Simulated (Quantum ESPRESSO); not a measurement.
# CoMo (P-6m2) in Quantum ESPRESSO: reference runs

Aim: a first look at CoMo with PBEsol, on the cell as given and on a disturbed one.

Everything below comes from runs of Quantum ESPRESSO 7.5. Logs are shortened: lines on timing, memory, paths and dates and some standing lists are left out, and cuts for length are marked.

## Step 1: The crystal as given

It takes space group P-6m2 (No. 187, hexagonal). The conventional cell has a = 2.695 Å, b = 2.695 Å, c = 4.184 Å, α = 90.00°, β = 90.00°, γ = 120.00°. Mo (site symmetry -6m2) is surrounded by 6 Co at 2.61 Å and 6 Mo at 2.69 Å. Co (site symmetry -6m2) is surrounded by 6 Mo at 2.61 Å and 6 Co at 2.69 Å.

The cell comes from a database or a generator and needn't be the stable form of this composition.

## Step 2: Single point, PBEsol, collinear spin, ferromagnetic start

pw.in

```
&CONTROL
  calculation = 'scf'
  prefix = 'pwscf'
  outdir = './tmp'
  pseudo_dir = './pseudo'
  tprnfor = .true.
  tstress = .true.
  disk_io = 'low'
/
&SYSTEM
  ibrav = 0
  celldm(1) = 8
  nat = 2
  ntyp = 2
  ecutwfc = 56
  ecutrho = 448
  nbnd = 26
  occupations = 'smearing'
  smearing = 'fd'
  degauss = 0.00367493
  nspin = 2
  starting_magnetization(1) = 0.0714
  starting_magnetization(2) = 0.1176
/
&ELECTRONS
  conv_thr = 4d-10
  electron_maxstep = 120
  mixing_beta = 0.3
/
ATOMIC_SPECIES
Mo    95.9500 mo_pbesol_v1.uspp.F.UPF
Co    58.9332 co_pbesol_v1.2.uspp.F.UPF
CELL_PARAMETERS alat
  0.6365844583286   0.0000000000000   0.0000000000000
 -0.3182922291525   0.5512983125533   0.0000000000000
  0.0000000000000   0.0000000000000   0.9882365287568
ATOMIC_POSITIONS crystal
Mo     0.3333333333    0.6666666667    0.0000000000
Co     0.6666666667    0.3333333333    0.5000000000
K_POINTS automatic
11 11 7 0 0 0
```

pp_density.in

```
&INPUTPP
  prefix = 'pwscf'
  outdir = './tmp'
  filplot = 'density.dat'
  plot_num = 0
/
&PLOT
  nfile = 1
  filepp(1) = 'density.dat'
  iflag = 3
  output_format = 6
  fileout = 'density.cube'
/
```

pp_potential.in

```
&INPUTPP
  prefix = 'pwscf'
  outdir = './tmp'
  filplot = 'potential.dat'
  plot_num = 11
/
&PLOT
  nfile = 1
  filepp(1) = 'potential.dat'
  iflag = 3
  output_format = 6
  fileout = 'potential.cube'
/
```

pp_spin.in

```
&INPUTPP
  prefix = 'pwscf'
  outdir = './tmp'
  filplot = 'spin.dat'
  plot_num = 6
/
&PLOT
  nfile = 1
  filepp(1) = 'spin.dat'
  iflag = 3
  output_format = 6
  fileout = 'spin.cube'
/
```

Potentials or basis: GBRV 1.5 PBEsol.

On the command line:

```sh
OMP_NUM_THREADS=1 mpirun -n 2 pw.x -nk 2 -in pw.in > pw.out
OMP_NUM_THREADS=1 mpirun -n 1 pp.x -in pp_density.in > pp_density.out
OMP_NUM_THREADS=1 mpirun -n 1 pp.x -in pp_potential.in > pp_potential.out
OMP_NUM_THREADS=1 mpirun -n 1 pp.x -in pp_spin.in > pp_spin.out
```

pw.out:

```text
This program is part of the open-source Quantum ESPRESSO suite
     for quantum simulation of materials; please cite
[... 6 lines left out ...]
     using ibrav=0 with symmetry is DISCOURAGED, use correct ibrav instead

     K-points division:     npool     =       2
     Subspace diagonalization in iterative solution of the eigenvalue problem:
     a serial algorithm will be used

     G-vector sticks info
     --------------------
     sticks:   dense  smooth     PW     G-vecs:    dense   smooth      PW
     Sum         805     397    121                28397    10021    1773

     Using Slab Decomposition

     bravais-lattice index     =            0
     lattice parameter (alat)  =       8.0000  a.u.
     unit-cell volume          =     177.5716 (a.u.)^3
     number of atoms/cell      =            2
     number of atomic types    =            2
     number of electrons       =        31.00
     number of Kohn-Sham states=           26
     kinetic-energy cutoff     =      56.0000  Ry
     charge density cutoff     =     448.0000  Ry
     scf convergence threshold =      4.0E-10
     mixing beta               =       0.3000
     number of iterations used =            8  plain     mixing
     Exchange-correlation= SLA  PW   PSX  PSC
                           (   1   4  10   8   0   0   0)

     celldm(1)=   8.000000  celldm(2)=   0.000000  celldm(3)=   0.000000
     celldm(4)=   0.000000  celldm(5)=   0.000000  celldm(6)=   0.000000

     crystal axes: (cart. coord. in units of alat)
               a(1) = (   0.636584   0.000000   0.000000 )
               a(2) = (  -0.318292   0.551298   0.000000 )
               a(3) = (   0.000000   0.000000   0.988237 )

     reciprocal axes: (cart. coord. in units 2 pi/alat)
               b(1) = (  1.570883  0.906950 -0.000000 )
               b(2) = (  0.000000  1.813900  0.000000 )
               b(3) = (  0.000000 -0.000000  1.011903 )

     PseudoPot. # 1 for Mo read from file:
     mo_pbesol_v1.uspp.F.UPF
     Pseudo is Ultrasoft + core correction, Zval = 14.0
     Generated by new atomic code, or converted to UPF format
     Using radial grid of  889 points,  6 beta functions with:
                l(1) =   0
                l(2) =   0
                l(3) =   1
                l(4) =   1
                l(5) =   2
                l(6) =   2
     Q(r) pseudized with  6 coefficients,  rinner =    1.000   1.000   1.000
                                                       1.000   1.000

     PseudoPot. # 2 for Co read from file:
     co_pbesol_v1.2.uspp.F.UPF
     Pseudo is Ultrasoft + core correction, Zval = 17.0
     Generated by new atomic code, or converted to UPF format
     Using radial grid of  863 points,  6 beta functions with:
                l(1) =   0
                l(2) =   0
                l(3) =   1
                l(4) =   1
                l(5) =   2
                l(6) =   2
     Q(r) pseudized with  8 coefficients,  rinner =    1.200   1.200   1.200
                                                       1.200   1.200

     atomic species   valence    mass     pseudopotential
     Mo               14.00    95.95000     Mo( 1.00)
     Co               17.00    58.93320     Co( 1.00)

     Starting magnetic structure
     atomic species   magnetization
     Mo              0.071
     Co              0.118

     12 Sym. Ops. (no inversion) found

   Cartesian axes

     site n.     atom                  positions (alat units)
         1        Mo     tau(   1) = (  -0.0000000   0.3675322   0.0000000  )
         2        Co     tau(   2) = (   0.3182922   0.1837661   0.4941183  )

     number of k points=    64  Fermi-Dirac smearing, width (Ry)=  0.0037
                       cart. coord. in units 2pi/alat
        k(    1) = (   0.0000000   0.0000000   0.0000000), wk =   0.0011806
        k(    2) = (   0.0000000   0.0000000   0.1445576), wk =   0.0023613
        k(    3) = (   0.0000000   0.0000000   0.2891153), wk =   0.0023613
        k(    4) = (   0.0000000   0.0000000   0.4336729), wk =   0.0023613
        k(    5) = (   0.0000000   0.1649000   0.0000000), wk =   0.0070838
        k(    6) = (   0.0000000   0.1649000   0.1445576), wk =   0.0141677
[... 56 lines left out ...]
        k(   63) = (   0.4284228   0.9069500   0.2891153), wk =   0.0141677
        k(   64) = (   0.4284228   0.9069500   0.4336729), wk =   0.0141677

     Dense  grid:    28397 G-vectors     FFT dimensions: (  36,  36,  54)

     Smooth grid:    10021 G-vectors     FFT dimensions: (  25,  25,  40)

     Check: negative core charge=   -0.000019
     Generating pointlists ...
     new r_m :   0.2540 (alat units)  2.0322 (a.u.) for type    1
     new r_m :   0.2540 (alat units)  2.0322 (a.u.) for type    2

     Initial potential from superposition of free atoms

     starting charge      29.9990, renormalised to      31.0000
     Starting wfcs are   26 randomized atomic wfcs

     Self-consistent Calculation

     iteration #  1     ecut=    56.00 Ry     beta= 0.30
     Davidson diagonalization with overlap
     ethr =  1.00E-02,  avg # of iterations =  5.1

     total energy              =    -433.68017663 Ry
     estimated scf accuracy    <      10.31567533 Ry

     total magnetization       =     0.81 Bohr mag/cell
     absolute magnetization    =     0.92 Bohr mag/cell

     iteration #  2     ecut=    56.00 Ry     beta= 0.30
     Davidson diagonalization with overlap
     ethr =  1.00E-02,  avg # of iterations =  2.1

     total energy              =    -436.98562421 Ry
     estimated scf accuracy    <      20.93529450 Ry

     total magnetization       =     0.24 Bohr mag/cell
     absolute magnetization    =     0.26 Bohr mag/cell

     iteration #  3     ecut=    56.00 Ry     beta= 0.30
     Davidson diagonalization with overlap
     ethr =  1.00E-02,  avg # of iterations =  1.9

     negative rho (up, down):  3.966E-06 1.445E-05

     total energy              =    -436.62935504 Ry
     estimated scf accuracy    <       3.98401188 Ry

     total magnetization       =     0.44 Bohr mag/cell
     absolute magnetization    =     0.47 Bohr mag/cell

     iteration #  4     ecut=    56.00 Ry     beta= 0.30
     Davidson diagonalization with overlap
     ethr =  1.00E-02,  avg # of iterations =  1.4

     total energy              =    -436.66224329 Ry
     estimated scf accuracy    <      15.49502007 Ry

     total magnetization       =     0.63 Bohr mag/cell
     absolute magnetization    =     0.68 Bohr mag/cell

     iteration #  5     ecut=    56.00 Ry     beta= 0.30
     Davidson diagonalization with overlap
     ethr =  1.00E-02,  avg # of iterations =  1.0

     total energy              =    -437.60124483 Ry
     estimated scf accuracy    <       0.20070032 Ry

     total magnetization       =     0.66 Bohr mag/cell
     absolute magnetization    =     0.74 Bohr mag/cell

     iteration #  6     ecut=    56.00 Ry     beta= 0.30
     Davidson diagonalization with overlap
     ethr =  6.47E-04,  avg # of iterations =  1.3

     total energy              =    -437.54058115 Ry
     estimated scf accuracy    <       0.59018684 Ry

     total magnetization       =     0.46 Bohr mag/cell
     absolute magnetization    =     0.53 Bohr mag/cell

     iteration #  7     ecut=    56.00 Ry     beta= 0.30
     Davidson diagonalization with overlap
     ethr =  6.47E-04,  avg # of iterations =  1.0

     total energy              =    -437.58498560 Ry
     estimated scf accuracy    <       0.04100068 Ry

     total magnetization       =     0.49 Bohr mag/cell
     absolute magnetization    =     0.62 Bohr mag/cell

     iteration #  8     ecut=    56.00 Ry     beta= 0.30
     Davidson diagonalization with overlap
     ethr =  1.32E-04,  avg # of iterations =  1.0

     total energy              =    -437.58330341 Ry
     estimated scf accuracy    <       0.02673179 Ry

     total magnetization       =     0.47 Bohr mag/cell
     absolute magnetization    =     0.61 Bohr mag/cell

     iteration #  9     ecut=    56.00 Ry     beta= 0.30
     Davidson diagonalization with overlap
     ethr =  8.62E-05,  avg # of iterations =  1.1

     total energy              =    -437.58359877 Ry
     estimated scf accuracy    <       0.00281853 Ry

     total magnetization       =     0.47 Bohr mag/cell
     absolute magnetization    =     0.62 Bohr mag/cell

     iteration # 10     ecut=    56.00 Ry     beta= 0.30
     Davidson diagonalization with overlap
     ethr =  9.09E-06,  avg # of iterations =  1.6
[... 74 lines left out ...]
     total magnetization       =     0.57 Bohr mag/cell
     absolute magnetization    =     0.77 Bohr mag/cell

     iteration # 18     ecut=    56.00 Ry     beta= 0.30
     Davidson diagonalization with overlap
     ethr =  7.92E-10,  avg # of iterations =  2.4

     total energy              =    -437.58399902 Ry
     estimated scf accuracy    <       0.00000002 Ry

     total magnetization       =     0.58 Bohr mag/cell
     absolute magnetization    =     0.79 Bohr mag/cell

     iteration # 19     ecut=    56.00 Ry     beta= 0.30
     Davidson diagonalization with overlap
     ethr =  6.92E-11,  avg # of iterations =  2.1

     total energy              =    -437.58399886 Ry
     estimated scf accuracy    <       0.00000002 Ry

     total magnetization       =     0.57 Bohr mag/cell
     absolute magnetization    =     0.78 Bohr mag/cell

     iteration # 20     ecut=    56.00 Ry     beta= 0.30
     Davidson diagonalization with overlap
     ethr =  6.91E-11,  avg # of iterations =  2.5

     total energy              =    -437.58399911 Ry
     estimated scf accuracy    <       0.00000003 Ry

     total magnetization       =     0.58 Bohr mag/cell
     absolute magnetization    =     0.79 Bohr mag/cell

     iteration # 21     ecut=    56.00 Ry     beta= 0.30
     Davidson diagonalization with overlap
     ethr =  6.91E-11,  avg # of iterations =  2.0

     total energy              =    -437.58399920 Ry
     estimated scf accuracy    <          1.0E-09 Ry

     total magnetization       =     0.57 Bohr mag/cell
     absolute magnetization    =     0.78 Bohr mag/cell

     iteration # 22     ecut=    56.00 Ry     beta= 0.30
     Davidson diagonalization with overlap
     ethr =  3.38E-12,  avg # of iterations =  2.0

     Magnetic moment per site  (integrated on atomic sphere of radius R)
     atom   1 (R=0.254)  charge= 11.4553  magn= -0.0531
     atom   2 (R=0.254)  charge= 15.8986  magn=  0.6774

     End of self-consistent calculation

     Number of k-points >= 100: set verbosity='high' to print the bands.

     the Fermi energy is    19.9033 ev

!    total energy              =    -437.58399920 Ry
     estimated scf accuracy    <          3.1E-10 Ry
     smearing contrib. (-TS)   =      -0.00113507 Ry
     internal energy E=F+TS    =    -437.58286413 Ry

     The total energy is F=E-TS. E is the sum of the following terms:
     one-electron contribution =    -187.90360218 Ry
     hartree contribution      =     114.04587563 Ry
     xc contribution           =     -51.54419482 Ry
     ewald contribution        =    -312.18094275 Ry

     total magnetization       =     0.57 Bohr mag/cell
     absolute magnetization    =     0.79 Bohr mag/cell

     convergence has been achieved in  22 iterations

     Forces acting on atoms (cartesian axes, Ry/au):

     atom    1 type  1   force =    -0.00000000   -0.00000000    0.00000000
     atom    2 type  2   force =     0.00000000    0.00000000    0.00000000

     Total force =     0.000000     Total SCF correction =     0.000000

     Computing stress (Cartesian axis) and pressure

          total   stress  (Ry/bohr**3)                   (kbar)     P=      -71.92
  -0.00054122   0.00000000  -0.00000000          -79.62        0.00       -0.00
   0.00000000  -0.00054122   0.00000000            0.00      -79.62        0.00
   0.00000000   0.00000000  -0.00038425            0.00        0.00      -56.52

=------------------------------------------------------------------------------=
   JOB DONE.
=------------------------------------------------------------------------------=
```

Run time: 64 s. Hardware: 2 MPI ranks of Arm Neoverse V1, shared host; peak memory 0.26 GiB.

Results:

```yaml
Free_energy: -5953.6336 eV
Pressure: -7.2 GPa
Band_gap_on_the_k_mesh: none (metal or under the smearing width)
Net_moment: 0.57 μB per cell
Absolute_moment: 0.79 μB per cell
Site_moments: Mo -0.05; Co +0.68 μB
Valence_electrons_inside_the_program's_atomic_spheres: Mo 11.46; Co 15.90
```

Stress tensor (GPa, compression positive):
```
-7.96  0.00  0.00
 0.00 -7.96  0.00
 0.00  0.00 -5.65
```

## Step 3: Single point, PBEsol, collinear spin, ferromagnetic start (atoms moved at random, drawn with an rms of 0.05 Å)

pw.in

```
&CONTROL
  calculation = 'scf'
  prefix = 'pwscf'
  outdir = './tmp'
  pseudo_dir = './pseudo'
  tprnfor = .true.
  tstress = .true.
  disk_io = 'nowf'
/
&SYSTEM
  ibrav = 0
  nat = 2
  ntyp = 2
  ecutwfc = 56
  ecutrho = 448
  nbnd = 26
  occupations = 'smearing'
  smearing = 'fd'
  degauss = 0.00367493
  nspin = 2
  starting_magnetization(1) = 0.0714
  starting_magnetization(2) = 0.1176
/
&ELECTRONS
  conv_thr = 4d-10
  electron_maxstep = 120
  mixing_beta = 0.3
/
ATOMIC_SPECIES
Mo    95.9500 mo_pbesol_v1.uspp.F.UPF
Co    58.9332 co_pbesol_v1.2.uspp.F.UPF
CELL_PARAMETERS angstrom
   2.6949279053    0.0000000000    0.0000000000
  -1.3474639526    2.3338760273    0.0000000000
   0.0000000000    0.0000000000    4.1836180000
ATOMIC_POSITIONS crystal
Mo     0.3382450000    0.6776870000   -0.0038200000
Co     0.6482480000    0.3312400000    0.4959010000
K_POINTS automatic
11 11 7 0 0 0
```

Potentials or basis: GBRV 1.5 PBEsol.

On the command line:

```sh
OMP_NUM_THREADS=1 mpirun -n 2 pw.x -nk 2 -in pw.in > pw.out
```

It took 6 min on 2 MPI ranks of Arm Neoverse V1, shared host; peak memory 0.64 GiB.

It converged, with:

| Quantity | Value |
| --- | --- |
| Free energy | -5953.6287 eV |
| Pressure | -7.1 GPa |
| Largest force | 0.178 eV/Å |
| Band gap on the k mesh | none (metal or under the smearing width) |
| Net moment | 0.58 μB per cell |
| Absolute moment | 0.79 μB per cell |
| Site moments | Mo -0.05; Co +0.68 μB |
| Valence electrons inside the program's atomic spheres | Mo 11.40; Co 15.85 |

Forces in eV/Å, atoms in the order of the input:
```
Mo  -0.147 -0.100 -0.008
Co   0.147  0.100  0.008
```

Stress tensor (GPa, compression positive):
```
-8.40 -0.76  0.00
-0.76 -7.39  0.00
 0.00  0.00 -5.48
```

Levels at points of the mesh, in eV from the Fermi level:
Spin up:
| k point | band 14 | band 15 | band 16 | band 17 | band 18 | band 19 |
| --- | --- | --- | --- | --- | --- | --- |
| (0.00, 0.00, 0.00) | -1.33 | -1.20 | -0.49 | -0.46 | 1.38 | 2.81 |
Spin down:
```tsv
k point	band 13	band 14	band 15	band 16	band 17	band 18
(0.00, 0.00, 0.00)	-1.03	-0.78	-0.62	-0.43	-0.37	1.35
```
